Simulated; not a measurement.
# C₂H₇OPSi: one molecule under many settings

Aim: run C₂H₇OPSi under a spread of inputs, and see what each costs and gives.

The runs use an electronic-structure code, Gaussian basis; the settings change from run to run.

**1. The molecule**

The structure was relaxed beforehand with PBE0-D4 in a triple-zeta def2 set.

SMILES `C=C(O)[SiH2]P`, 12 atoms, charge 0, spin multiplicity 1.

Atoms are counted from 1 here; the program's logs count them from 0.

Bond lengths: C1–C2 1.333 Å, C1–H6 1.088 Å, C1–H7 1.081 Å, C2–O3 1.361 Å, C2–Si4 1.878 Å, O3–H8 0.964 Å, Si4–P5 2.252 Å, Si4–H9 1.487 Å, Si4–H10 1.485 Å, P5–H11 1.421 Å, P5–H12 1.421 Å. Angles: C2–C1–H6 122.2°, C2–C1–H7 120.5°, H6–C1–H7 117.3°, C1–C2–O3 124.2°, C1–C2–Si4 122.5°, O3–C2–Si4 113.3°, C2–O3–H8 109.5°, C2–Si4–P5 113.6°, C2–Si4–H9 109.7°, C2–Si4–H10 107.4°, P5–Si4–H9 107.2°, P5–Si4–H10 109.1°, H9–Si4–H10 109.8°, Si4–P5–H11 93.4°, Si4–P5–H12 92.7°, H11–P5–H12 93.5°.

**2. revPBE0/def2-TZVPP**

Set apart from the defaults: atoms shaken by 0.03 Å, finite nuclei, D4 dispersion.

in.yaml reads:

```yaml
crystal:
  periodic: [false, false, false]
  atoms:
    - {symbol: C, position_ang: [1.382903, -1.188385, 0.540678]}
    - {symbol: C, position_ang: [0.184172, -0.528494, 0.510268]}
    - {symbol: O, position_ang: [-0.993463, -1.106445, 0.951421]}
    - {symbol: Si, position_ang: [0.012923, 1.218469, 0.047476]}
    - {symbol: P, position_ang: [-1.275633, 1.533664, -1.679211]}
    - {symbol: H, position_ang: [1.461011, -2.273079, 0.863589]}
    - {symbol: H, position_ang: [2.248630, -0.690766, 0.309789]}
    - {symbol: H, position_ang: [-0.835757, -2.011085, 1.161269]}
    - {symbol: H, position_ang: [-0.611133, 1.997107, 1.206134]}
    - {symbol: H, position_ang: [1.338262, 1.743258, -0.260824]}
    - {symbol: H, position_ang: [-0.666934, 0.495427, -2.471443]}
    - {symbol: H, position_ang: [-2.280407, 0.702230, -1.186137]}
basis:
  gaussian: {orbitals: def2-TZVPP, nuclear_model: gaussian}
hamiltonian: {xc: {name: revPBE0}, dispersion: d4}
```

Run with:

```console
> dft run in.yaml --threads 4 --pin off --events-out ev --progress --plain --max-ram 10444MiB
```

The program printed:

```text
Functional definition: revPBE0
  name "revPBE0"
  cite "Zhang & Yang, Phys. Rev. Lett. 80, 890 (1998) doi:10.1103/PhysRevLett.80.890"
  cite "Adamo & Barone, J. Chem. Phys. 110, 6158 (1999) doi:10.1063/1.478522"
  cite "Perdew, Burke & Ernzerhof, Phys. Rev. Lett. 77, 3865 (1996) doi:10.1103/PhysRevLett.77.3865"
  parameter a = 0.25
  parameter kappa = 1.245
  parameter beta = 0.06672455060314922
  exchange = (1 - a)*pbe_x(kappa = kappa, mu = beta*pi^2/3) + a*exact_x
  correlation = pbe_c(beta = beta)
1515 factors; their error is unknown
mean field evaluation 1: about -21391.9560 eV, gradient 5.2e1 eV
mean field evaluation 2: about -21390.1380 eV, gradient 5.9e1 eV
mean field evaluation 4: about -21397.8433 eV, gradient 3.5e0 eV
mean field evaluation 8: about -21397.8687 eV, gradient 1.0e-1 eV
mean field evaluation 16: about -21397.8927 eV, gradient 1.9e-4 eV
mean field -21397.89265087 eV, -786.3580509071 hartree, gradient 2.9e-5 eV, S^2 0.000000; 0 other end points of the search recorded, 0 dependent functions left out
reference -21397.89269388 eV, -786.3580524875 hartree; 28, 28 occupied and 247, 247 virtual orbitals, 1515 factors
Total energy: -21398.56355442 eV, -786.3827061575 hartree
```

Wall time 3.7 s (4 threads of Arm Neoverse V1, shared host).

**3. revPBE/def2-TZVP**

This run has D3(BJ) dispersion.

in.yaml reads:

```yaml
crystal:
  periodic: [false, false, false]
  atoms:
    - {symbol: C, position_ang: [1.372753, -1.189019, 0.582796]}
    - {symbol: C, position_ang: [0.201220, -0.553250, 0.581035]}
    - {symbol: O, position_ang: [-0.981660, -1.129225, 0.928576]}
    - {symbol: Si, position_ang: [0.028823, 1.244955, 0.066035]}
    - {symbol: P, position_ang: [-1.297934, 1.546493, -1.728649]}
    - {symbol: H, position_ang: [1.465170, -2.234386, 0.870336]}
    - {symbol: H, position_ang: [2.277671, -0.671436, 0.295743]}
    - {symbol: H, position_ang: [-0.832169, -2.049982, 1.173704]}
    - {symbol: H, position_ang: [-0.556002, 2.031670, 1.183605]}
    - {symbol: H, position_ang: [1.389848, 1.750161, -0.246433]}
    - {symbol: H, position_ang: [-0.679581, 0.500748, -2.465801]}
    - {symbol: H, position_ang: [-2.311337, 0.698173, -1.206944]}
basis:
  gaussian: {orbitals: def2-TZVP}
hamiltonian: {xc: {name: revPBE}, dispersion: d3bj}
```

Launched as before.

The program printed:

```text
Functional definition: revPBE
  name "revPBE"
  cite "Zhang & Yang, Phys. Rev. Lett. 80, 890 (1998) doi:10.1103/PhysRevLett.80.890"
  cite "Perdew, Burke & Ernzerhof, Phys. Rev. Lett. 77, 3865 (1996) doi:10.1103/PhysRevLett.77.3865"
  parameter kappa = 1.245
  parameter beta = 0.06672455060314922
  exchange = pbe_x(kappa = kappa, mu = beta*pi^2/3)
  correlation = pbe_c(beta = beta)
1341 factors; their error is unknown
mean field evaluation 1: about -21388.4302 eV, gradient 6.6e1 eV
mean field evaluation 2: about -21364.7230 eV, gradient 1.1e2 eV
mean field evaluation 4: about -21398.1396 eV, gradient 1.2e1 eV
mean field evaluation 8: about -21398.4750 eV, gradient 1.7e-1 eV
mean field evaluation 16: about -21398.4467 eV, gradient 4.0e-4 eV
mean field -21398.44672027 eV, -786.3784125818 hartree, gradient 9.6e-6 eV, S^2 0.000000; 0 other end points of the search recorded, 0 dependent functions left out
reference -21398.44677796 eV, -786.3784147020 hartree; 28, 28 occupied and 181, 181 virtual orbitals, 1341 factors
Total energy: -21399.16559401 eV, -786.4048307045 hartree
```

It took 2.1 s on 4 threads of Arm Neoverse V1, shared host.

**4. r2SCANh/def2-TZVP**

Set apart from the defaults: charge +1, multiplicity 2, restricted open-shell orbitals, atoms shaken by 0.15 Å, D3(BJ) with three-body dispersion.

in.yaml reads:

```yaml
crystal:
  periodic: [false, false, false]
  atoms:
    - {symbol: C, position_ang: [1.232612, -1.338597, 0.706417]}
    - {symbol: C, position_ang: [0.053475, -0.531072, 0.462448]}
    - {symbol: O, position_ang: [-1.056988, -1.110765, 0.773670]}
    - {symbol: Si, position_ang: [-0.063854, 1.129270, -0.048446]}
    - {symbol: P, position_ang: [-1.154372, 1.738532, -1.781647]}
    - {symbol: H, position_ang: [1.530962, -2.104590, 0.752319]}
    - {symbol: H, position_ang: [2.272692, -0.404301, 0.363555]}
    - {symbol: H, position_ang: [-0.761226, -2.020779, 1.189366]}
    - {symbol: H, position_ang: [-0.556953, 2.047360, 0.954926]}
    - {symbol: H, position_ang: [1.556336, 1.613445, -0.290659]}
    - {symbol: H, position_ang: [-0.517102, 0.380054, -2.510825]}
    - {symbol: H, position_ang: [-2.349732, 0.560666, -1.360787]}
basis:
  gaussian: {orbitals: def2-TZVP}
total_charge: 1
magnetization: {spin_polarized: false, initial_magnetization: 1}
hamiltonian: {xc: {name: r2SCANh}, dispersion: d3bjatm}
output: {forces: true}
```

Launched as before.

The program printed, shortened:

```text
Functional definition: r2SCANh
  name "r2SCANh"
  cite "Bursch, Neugebauer, Ehlert & Grimme, J. Chem. Phys. 156, 134105 (2022) doi:10.1063/5.0086040"
  cite "Furness, Kaplan, Ning, Perdew & Sun, J. Phys. Chem. Lett. 11, 8208 (2020) doi:10.1021/acs.jpclett.0c02405"
  cite "Furness, Kaplan, Ning, Perdew & Sun, J. Phys. Chem. Lett. 11, 9248 (2020) doi:10.1021/acs.jpclett.0c03077"
  parent r2scan
[...]
1341 factors; their error is unknown
[...]
mean field -21384.16531494 eV, -785.8535806162 hartree, gradient 7.7e-6 eV, S^2 0.750000; 1 other end points of the search recorded, 0 dependent functions left out
[...]
reference -21384.16532934 eV, -785.8535811453 hartree; 28, 27 occupied and 181, 182 virtual orbitals, 1341 factors
Total energy: -21384.26137905 eV, -785.8571109071 hartree
Atom 0 at     1.232612    -1.338597     0.706417 Å, force    -3.222660    25.529614    -4.149956 eV/Å
[...]
Atom 2 at    -1.056988    -1.110765     0.773670 Å, force    -0.099704    -2.981581     1.448252 eV/Å
Atom 3 at    -0.063854     1.129270    -0.048446 Å, force     3.906895     4.931680    -1.091192 eV/Å
Atom 4 at    -1.154372     1.738532    -1.781647 Å, force    -1.911620    -5.108617    -1.958677 eV/Å
Atom 5 at     1.530962    -2.104590     0.752319 Å, force     6.383572   -19.724266     1.648342 eV/Å
Atom 6 at     2.272692    -0.404301     0.363555 Å, force    -2.985748    -3.324411     1.368319 eV/Å
Atom 7 at    -0.761226    -2.020779     1.189366 Å, force    -1.758621     1.988989    -1.019323 eV/Å
Atom 8 at    -0.556953     2.047360     0.954926 Å, force    -0.327263    -0.127080     1.009607 eV/Å
Atom 9 at     1.556336     1.613445    -0.290659 Å, force    -2.339985    -0.874133     0.370312 eV/Å
Atom 10 at    -0.517102     0.380054    -2.510825 Å, force    -0.859153     2.551618     0.876021 eV/Å
Atom 11 at    -2.349732     0.560666    -1.360787 Å, force     1.865225     2.403740    -0.567443 eV/Å
Dipole moment:     0.377265    -0.993435     0.483287 e Å
```

Wall time 20 s (4 threads of Arm Neoverse V1, shared host); peak memory 0.97 GiB.

Largest force 26.065 eV/Å.

**5. wB97X-V/pcseg-2**

Set apart from the defaults: charge +1, multiplicity 2, atoms shaken by 0.15 Å.

in.yaml reads:

```yaml
crystal:
  periodic: [false, false, false]
  atoms:
    - {symbol: C, position_ang: [1.555744, -1.125573, 0.412456]}
    - {symbol: C, position_ang: [0.274806, -0.468715, 0.567630]}
    - {symbol: O, position_ang: [-0.961242, -1.028374, 0.831918]}
    - {symbol: Si, position_ang: [-0.076908, 1.323782, 0.386664]}
    - {symbol: P, position_ang: [-1.162355, 1.570688, -1.904097]}
    - {symbol: H, position_ang: [1.552513, -1.793938, 0.983073]}
    - {symbol: H, position_ang: [2.433007, -0.726594, 0.198724]}
    - {symbol: H, position_ang: [-0.772005, -2.068582, 1.219797]}
    - {symbol: H, position_ang: [-0.491207, 1.897045, 1.113235]}
    - {symbol: H, position_ang: [1.308983, 1.639389, -0.246299]}
    - {symbol: H, position_ang: [-0.637079, 0.537810, -2.445818]}
    - {symbol: H, position_ang: [-2.467462, 0.596830, -1.466868]}
basis:
  gaussian: {orbitals: pcseg-2}
total_charge: 1
magnetization: {spin_polarized: true, initial_magnetization: 1}
hamiltonian: {xc: {name: wB97X-V}}
```

Same command.

The program printed, shortened:

```text
Functional definition: wB97X-V
  name "wB97X-V"
  cite "Mardirossian & Head-Gordon, Phys. Chem. Chem. Phys. 16, 9904 (2014) doi:10.1039/C3CP54374A"
  cite "Becke, J. Chem. Phys. 107, 8554 (1997) doi:10.1063/1.475007"
  cite "Vydrov & Van Voorhis, J. Chem. Phys. 133, 244103 (2010) doi:10.1063/1.3521275"
[...]
      + integral(e_c_pw_opposite_spin*poly(b97_u_opposite, cos0, cos1)) + vv10(b, c)
1370 factors; their error is unknown
345 factors; integrals over basis functions are off by at most 1.6e-5 eV
[...]
mean field -21382.13167635 eV, -785.7788457765 hartree, gradient 3.4e-5 eV, S^2 0.833064; 2 other end points of the search recorded, 0 dependent functions left out
reference -21382.13167393 eV, -785.7788456874 hartree; 28, 27 occupied and 228, 229 virtual orbitals, 1370 factors
Total energy: -21382.13167393 eV, -785.7788456874 hartree
```

Run time: 34 s. Hardware: 4 threads of Arm Neoverse V1, shared host; peak memory 1.2 GiB.

⟨S²⟩ 0.833.

**6. B2PLYP/aug-cc-pVDZ**

Set apart from the defaults: charge +1, multiplicity 2.

in.yaml reads:

```yaml
crystal:
  periodic: [false, false, false]
  atoms:
    - {symbol: C, position_ang: [1.372753, -1.189019, 0.582796]}
    - {symbol: C, position_ang: [0.201220, -0.553250, 0.581035]}
    - {symbol: O, position_ang: [-0.981660, -1.129225, 0.928576]}
    - {symbol: Si, position_ang: [0.028823, 1.244955, 0.066035]}
    - {symbol: P, position_ang: [-1.297934, 1.546493, -1.728649]}
    - {symbol: H, position_ang: [1.465170, -2.234386, 0.870336]}
    - {symbol: H, position_ang: [2.277671, -0.671436, 0.295743]}
    - {symbol: H, position_ang: [-0.832169, -2.049982, 1.173704]}
    - {symbol: H, position_ang: [-0.556002, 2.031670, 1.183605]}
    - {symbol: H, position_ang: [1.389848, 1.750161, -0.246433]}
    - {symbol: H, position_ang: [-0.679581, 0.500748, -2.465801]}
    - {symbol: H, position_ang: [-2.311337, 0.698173, -1.206944]}
basis:
  gaussian: {orbitals: aug-cc-pVDZ}
total_charge: 1
magnetization: {spin_polarized: true, initial_magnetization: 1}
hamiltonian: {xc: {name: B2PLYP}}
output: {forces: true}
```

Same command.

The program printed, shortened:

```text
Functional definition: B2PLYP
  name "B2PLYP"
  cite "Grimme, J. Chem. Phys. 124, 034108 (2006) doi:10.1063/1.2148954"
  cite "Becke, Phys. Rev. A 38, 3098 (1988) doi:10.1103/PhysRevA.38.3098"
  cite "Lee, Yang & Parr, Phys. Rev. B 37, 785 (1988) doi:10.1103/PhysRevB.37.785"
[...]
1840 factors; integrals over basis functions are off by at most 8.6e-4 eV
[...]
mean field -21375.12197113 eV, -785.5212438609 hartree, gradient 3.7e-6 eV, S^2 0.769078; 4 other end points of the search recorded, 0 dependent functions left out
13 core orbitals not correlated: weight in the atoms' cores, before any rotation towards them, 1.000 or more for the frozen orbitals, at most 0.000 for the correlated occupied ones
reference -21375.12219026 eV, -785.5212519138 hartree; 15, 14 occupied and 158, 159 virtual orbitals, 1840 factors
second order -23.02886064 eV of doubles, -0.00000000 eV of singles
[...]
Atom 2 at    -0.981660    -1.129225     0.928576 Å, force     1.109481     0.426699    -0.228756 eV/Å
Atom 3 at     0.028823     1.244955     0.066035 Å, force     0.805190     1.303311     0.963879 eV/Å
Atom 4 at    -1.297934     1.546493    -1.728649 Å, force    -0.075579    -0.460754    -0.157698 eV/Å
Atom 5 at     1.465170    -2.234386     0.870336 Å, force     0.121115    -0.153840     0.339189 eV/Å
Atom 6 at     2.277671    -0.671436     0.295743 Å, force     0.223903     0.075939    -0.240421 eV/Å
Atom 7 at    -0.832169    -2.049982     1.173704 Å, force    -0.198529    -0.618361     0.124173 eV/Å
Atom 8 at    -0.556002     2.031670     1.183605 Å, force    -0.150013    -0.162128    -0.030099 eV/Å
Atom 9 at     1.389848     1.750161    -0.246433 Å, force     0.004891    -0.148138    -0.058747 eV/Å
Atom 10 at    -0.679581     0.500748    -2.465801 Å, force    -0.009441    -0.015780    -0.405839 eV/Å
Atom 11 at    -2.311337     0.698173    -1.206944 Å, force    -0.351907     0.036052    -0.095510 eV/Å
Dipole moment:     0.353498    -0.659346     0.100547 e Å
```

It took 45 s on 4 threads of Arm Neoverse V1, shared host; peak memory 1.1 GiB.

Largest force 4.215 eV/Å, ⟨S²⟩ 0.769.

(Continued in part 2 of 2.)
